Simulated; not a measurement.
# The palladium atom (singlet): density functionals in def2-SVPD

What do functionals of several rungs give for the palladium atom (singlet)?

Program: an electronic-structure code, Gaussian basis. Level of theory: def2-SVPD, all electrons in the functionals, frozen cores in the correlation of double hybrids and RPA. These are calculated values, not measurements.

The runs, in order: SPW92, PBE, BLYP, revPBE, r2SCAN, B97M-V, PBE0, B3LYP, r2SCANh, r2SCAN0, BHLYP, CAM-B3LYP, wB97X-V, wB97M-V, HSE06, B2PLYP, PBE-QIDH, RPA-PBE.

## 1. The atom

A free atom, in its lowest state of this spin that the program finds. No spin-orbit coupling is included. Elements past krypton take def2 core potentials.

1 atom, charge 0, spin multiplicity 1.

No dispersion term is added; B97M-V, wB97X-V, wB97M-V hold VV10 nonlocal correlation. B3LYP takes the VWN-RPA correlation. HSE06 is the plane-wave form.

## 2. SPW92 (restricted)

The input, in.yaml:

```yaml
crystal:
  periodic: [false, false, false]
  atoms:
    - {symbol: Pd, position_ang: [0.000000, 0.000000, 0.000000]}
basis:
  gaussian: {orbitals: def2-SVPD}
hamiltonian: {xc: {name: SPW92}}
```

The run is started by

```bash
$ dft run in.yaml --threads 1 --pin off --events-out ev --progress --plain --max-ram 2393MiB
```

Standard output:

```text
Functional definition: SPW92
  name "SPW92"
  cite "Dirac, Proc. Camb. Phil. Soc. 26, 376 (1930) doi:10.1017/S0305004100016108"
  cite "Slater, Phys. Rev. 81, 385 (1951) doi:10.1103/PhysRev.81.385"
  cite "Perdew & Wang, Phys. Rev. B 45, 13244 (1992) doi:10.1103/PhysRevB.45.13244"
  exchange = slater_x
  correlation = pw_c
290 factors; their error is unknown
mean field evaluation 1: about -3466.9413 eV, gradient 4.4e1 eV
mean field evaluation 2: about -3176.0122 eV, gradient 2.4e2 eV
mean field evaluation 4: about -3468.8994 eV, gradient 3.0e1 eV
mean field evaluation 8: about -3472.0362 eV, gradient 1.1e-1 eV
mean field evaluation 16: about -3472.0349 eV, gradient 5.9e-5 eV
mean field evaluation 32: about -3471.8395 eV, gradient 4.8e0 eV
mean field evaluation 64: about -3471.9956 eV, gradient 1.2e0 eV
mean field -3472.03490799 eV, -127.5949294388 hartree, gradient 5.9e-5 eV, S^2 0.000000; 5 other end points of the search recorded, 0 dependent functions left out
reference -3472.03492220 eV, -127.5949299611 hartree; 9, 9 occupied and 25, 25 virtual orbitals, 290 factors
Total energy: -3472.03492220 eV, -127.5949299611 hartree
```

It took 0.57 s on 1 thread of AMD EPYC 9R14, shared host.

## 3. PBE (restricted)

in.yaml, as its differences from that of step 2:

```diff
@@ -6,2 +6,3 @@
   gaussian: {orbitals: def2-SVPD}
-hamiltonian: {xc: {name: SPW92}}
+hamiltonian: {xc: {name: PBE}}
+output: {orbitals: {seedname: orbitals}}
```

Launched as before.

Standard output:

```text
Functional definition: PBE
  name "PBE"
  cite "Perdew, Burke & Ernzerhof, Phys. Rev. Lett. 77, 3865 (1996) doi:10.1103/PhysRevLett.77.3865"
  parent pbe
  parameter kappa = 0.804
  parameter beta = 0.06672455060314922
  exchange = pbe_x(kappa = kappa, mu = beta*pi^2/3)
  correlation = pbe_c(beta = beta)
290 factors; their error is unknown
mean field evaluation 1: about -3473.1975 eV, gradient 4.7e1 eV
mean field evaluation 2: about -3172.0524 eV, gradient 2.4e2 eV
mean field evaluation 4: about -3476.8025 eV, gradient 2.4e1 eV
mean field evaluation 8: about -3478.9092 eV, gradient 6.3e-2 eV
mean field evaluation 16: about -3478.9078 eV, gradient 9.0e-6 eV
mean field evaluation 32: about -3473.2347 eV, gradient 2.9e-1 eV
mean field evaluation 64: about -3475.2350 eV, gradient 8.5e0 eV
mean field -3478.90779695 eV, -127.8475034494 hartree, gradient 8.9e-6 eV, S^2 0.000000; 6 other end points of the search recorded, 0 dependent functions left out
reference -3478.90781258 eV, -127.8475040239 hartree; 9, 9 occupied and 25, 25 virtual orbitals, 290 factors
Total energy: -3478.90781258 eV, -127.8475040239 hartree
```

Wall time 1.1 s (1 thread of AMD EPYC 9R14, shared host).

## 4. BLYP (restricted)

The input, in.yaml:

```yaml
crystal:
  periodic: [false, false, false]
  atoms:
    - {symbol: Pd, position_ang: [0.000000, 0.000000, 0.000000]}
basis:
  gaussian: {orbitals: def2-SVPD}
hamiltonian: {xc: {name: BLYP}}
```

Launched as before.

Standard output (excerpt; [...] marks lines left out):

```text
Functional definition: BLYP
  name "BLYP"
  cite "Becke, Phys. Rev. A 38, 3098 (1988) doi:10.1103/PhysRevA.38.3098"
  cite "Lee, Yang & Parr, Phys. Rev. B 37, 785 (1988) doi:10.1103/PhysRevB.37.785"
[...]
290 factors; their error is unknown
[...]
mean field -3477.79278511 eV, -127.8065275201 hartree, gradient 7.2e-5 eV, S^2 0.000000; 6 other end points of the search recorded, 0 dependent functions left out
reference -3477.79295691 eV, -127.8065338336 hartree; 9, 9 occupied and 25, 25 virtual orbitals, 290 factors
Total energy: -3477.79295691 eV, -127.8065338336 hartree
```

Run time: 1.2 s. Hardware: 1 thread of AMD EPYC 9R14, shared host.

## 5. revPBE (restricted)

in.yaml, as its differences from that of step 4:

```diff
@@ -6,2 +6,2 @@
   gaussian: {orbitals: def2-SVPD}
-hamiltonian: {xc: {name: BLYP}}
+hamiltonian: {xc: {name: revPBE}}
```

Same command.

Standard output (excerpt; [...] marks lines left out):

```text
Functional definition: revPBE
  name "revPBE"
  cite "Zhang & Yang, Phys. Rev. Lett. 80, 890 (1998) doi:10.1103/PhysRevLett.80.890"
  cite "Perdew, Burke & Ernzerhof, Phys. Rev. Lett. 77, 3865 (1996) doi:10.1103/PhysRevLett.77.3865"
[...]
290 factors; their error is unknown
[...]
mean field -3480.19457939 eV, -127.8947918320 hartree, gradient 2.5e-5 eV, S^2 0.000000; 2 other end points of the search recorded, 0 dependent functions left out
reference -3480.19459901 eV, -127.8947925531 hartree; 9, 9 occupied and 25, 25 virtual orbitals, 290 factors
Total energy: -3480.19459901 eV, -127.8947925531 hartree
```

Run time: 0.93 s. Hardware: 1 thread of AMD EPYC 9R14, shared host.

## 6. r2SCAN (restricted)

in.yaml, as its differences from that of step 5:

```diff
@@ -6,2 +6,2 @@
   gaussian: {orbitals: def2-SVPD}
-hamiltonian: {xc: {name: revPBE}}
+hamiltonian: {xc: {name: r2SCAN}}
```

The command is unchanged.

Standard output:

```text
Functional definition: r2SCAN
  name "r2SCAN"
  cite "Furness, Kaplan, Ning, Perdew & Sun, J. Phys. Chem. Lett. 11, 8208 (2020) doi:10.1021/acs.jpclett.0c02405"
  cite "Furness, Kaplan, Ning, Perdew & Sun, J. Phys. Chem. Lett. 11, 9248 (2020) doi:10.1021/acs.jpclett.0c03077"
  parent r2scan
  parameter k0 = 0.174
  parameter k1 = 0.065
  parameter a1 = 4.9479
  exchange = r2scan_x(k0 = k0, k1 = k1, a1 = a1)
  correlation = r2scan_c
290 factors; their error is unknown
mean field evaluation 1: about -3473.8105 eV, gradient 4.6e1 eV
mean field evaluation 2: about -3170.8817 eV, gradient 2.4e2 eV
mean field evaluation 4: about -3479.2104 eV, gradient 7.9e0 eV
mean field evaluation 8: about -3479.3495 eV, gradient 3.3e-2 eV
mean field evaluation 16: about -3478.3509 eV, gradient 6.1e0 eV
mean field -3479.34946903 eV, -127.8637345990 hartree, gradient 5.1e-5 eV, S^2 0.000000; 1 other end points of the search recorded, 0 dependent functions left out
reference -3479.34947299 eV, -127.8637347446 hartree; 9, 9 occupied and 25, 25 virtual orbitals, 290 factors
Total energy: -3479.34947299 eV, -127.8637347446 hartree
```

Run time: 0.87 s. Hardware: 1 thread of AMD EPYC 9R14, shared host.

## 7. B97M-V (restricted)

in.yaml, as its differences from that of step 6:

```diff
@@ -6,2 +6,2 @@
   gaussian: {orbitals: def2-SVPD}
-hamiltonian: {xc: {name: r2SCAN}}
+hamiltonian: {xc: {name: B97M-V}}
```

The command is unchanged.

Standard output (excerpt; [...] marks lines left out):

```text
Functional definition: B97M-V
  name "B97M-V"
  cite "Mardirossian & Head-Gordon, J. Chem. Phys. 142, 074111 (2015) doi:10.1063/1.4907719"
  cite "Becke, J. Chem. Phys. 107, 8554 (1997) doi:10.1063/1.475007"
  cite "Vydrov & Van Voorhis, J. Chem. Phys. 133, 244103 (2010) doi:10.1063/1.3521275"
  # Of w^i u^j: cxij and so on, Table III.
[...]
  gx(w, u) = cx00 + cx01*u + cx02*u^2 + (cx10 + cx11*u)*w
  gss(w, u) = css00 + css02*u^2 + css10*w + (css32*w^3 + css42*w^4)*u^2
  gos(w, u) = cos00 + cos01*u + cos03*u^3 + cos10*w + cos32*w^3*u^2
[...]
      + integral(e_c_pw_mod_opposite_spin*gos(b97_w_opposite, b97_u_opposite)) + vv10(b, c)
290 factors; their error is unknown
[...]
mean field -3477.97895955 eV, -127.8133693046 hartree, gradient 1.9e-5 eV, S^2 0.000000; 4 other end points of the search recorded, 0 dependent functions left out
reference -3477.97898242 eV, -127.8133701452 hartree; 9, 9 occupied and 25, 25 virtual orbitals, 290 factors
Total energy: -3477.97898242 eV, -127.8133701452 hartree
```

Wall time 2.5 s (1 thread of AMD EPYC 9R14, shared host).

## 8. PBE0 (restricted)

in.yaml, as its differences from that of step 7:

```diff
@@ -6,2 +6,3 @@
   gaussian: {orbitals: def2-SVPD}
-hamiltonian: {xc: {name: B97M-V}}
+hamiltonian: {xc: {name: PBE0}}
+output: {orbitals: {seedname: orbitals}}
```

Same command.

Standard output:

```text
Functional definition: PBE0
  name "PBE0"
  cite "Adamo & Barone, J. Chem. Phys. 110, 6158 (1999) doi:10.1063/1.478522"
  cite "Perdew, Burke & Ernzerhof, Phys. Rev. Lett. 77, 3865 (1996) doi:10.1103/PhysRevLett.77.3865"
  parent pbe
  parameter a = 0.25
  parameter kappa = 0.804
  parameter beta = 0.06672455060314922
  exchange = (1 - a)*pbe_x(kappa = kappa, mu = beta*pi^2/3) + a*exact_x
  correlation = pbe_c(beta = beta)
328 factors; their error is unknown
mean field evaluation 1: about -3472.7699 eV, gradient 4.6e1 eV
mean field evaluation 2: about -3167.7299 eV, gradient 2.3e2 eV
mean field evaluation 4: about -3478.0649 eV, gradient 7.4e0 eV
mean field evaluation 8: about -3478.2982 eV, gradient 3.6e-1 eV
mean field evaluation 16: about -3478.2984 eV, gradient 1.7e-6 eV
mean field -3478.29842728 eV, -127.8251095270 hartree, gradient 1.7e-6 eV, S^2 0.000000; 0 other end points of the search recorded, 0 dependent functions left out
reference -3478.29843951 eV, -127.8251099767 hartree; 9, 9 occupied and 25, 25 virtual orbitals, 328 factors
Total energy: -3478.29843951 eV, -127.8251099767 hartree
```

Run time: 0.36 s. Hardware: 1 thread of AMD EPYC 9R14, shared host.

## 9. B3LYP (restricted)

The input, in.yaml:

```yaml
crystal:
  periodic: [false, false, false]
  atoms:
    - {symbol: Pd, position_ang: [0.000000, 0.000000, 0.000000]}
basis:
  gaussian: {orbitals: def2-SVPD}
hamiltonian: {xc: {name: B3LYP}}
```

The command is unchanged.

Standard output (excerpt; [...] marks lines left out):

```text
Functional definition: B3LYP
  name "B3LYP"
  cite "Stephens, Devlin, Chabalowski & Frisch, J. Phys. Chem. 98, 11623 (1994) doi:10.1021/j100096a001"
  cite "Becke, Phys. Rev. A 38, 3098 (1988) doi:10.1103/PhysRevA.38.3098"
  cite "Lee, Yang & Parr, Phys. Rev. B 37, 785 (1988) doi:10.1103/PhysRevB.37.785"
  cite "Vosko, Wilk & Nusair, Can. J. Phys. 58, 1200 (1980) doi:10.1139/p80-159"
[...]
328 factors; their error is unknown
[...]
mean field -3479.88549852 eV, -127.8834333197 hartree, gradient 6.1e-5 eV, S^2 0.000000; 0 other end points of the search recorded, 0 dependent functions left out
reference -3479.88562881 eV, -127.8834381076 hartree; 9, 9 occupied and 25, 25 virtual orbitals, 328 factors
Total energy: -3479.88562881 eV, -127.8834381076 hartree
```

It took 0.57 s on 1 thread of AMD EPYC 9R14, shared host.

## 10. r2SCANh (restricted)

in.yaml, as its differences from that of step 9:

```diff
@@ -6,2 +6,2 @@
   gaussian: {orbitals: def2-SVPD}
-hamiltonian: {xc: {name: B3LYP}}
+hamiltonian: {xc: {name: r2SCANh}}
```

Launched as before.

Standard output (excerpt; [...] marks lines left out):

```text
Functional definition: r2SCANh
  name "r2SCANh"
  cite "Bursch, Neugebauer, Ehlert & Grimme, J. Chem. Phys. 156, 134105 (2022) doi:10.1063/5.0086040"
  cite "Furness, Kaplan, Ning, Perdew & Sun, J. Phys. Chem. Lett. 11, 8208 (2020) doi:10.1021/acs.jpclett.0c02405"
  cite "Furness, Kaplan, Ning, Perdew & Sun, J. Phys. Chem. Lett. 11, 9248 (2020) doi:10.1021/acs.jpclett.0c03077"
  parent r2scan
[...]
290 factors; their error is unknown
[...]
mean field -3478.94269782 eV, -127.8487860328 hartree, gradient 1.0e-5 eV, S^2 0.000000; 0 other end points of the search recorded, 0 dependent functions left out
reference -3478.94270146 eV, -127.8487861665 hartree; 9, 9 occupied and 25, 25 virtual orbitals, 290 factors
Total energy: -3478.94270146 eV, -127.8487861665 hartree
```

Run time: 0.63 s. Hardware: 1 thread of AMD EPYC 9R14, shared host.

[end of part 1 of 2]
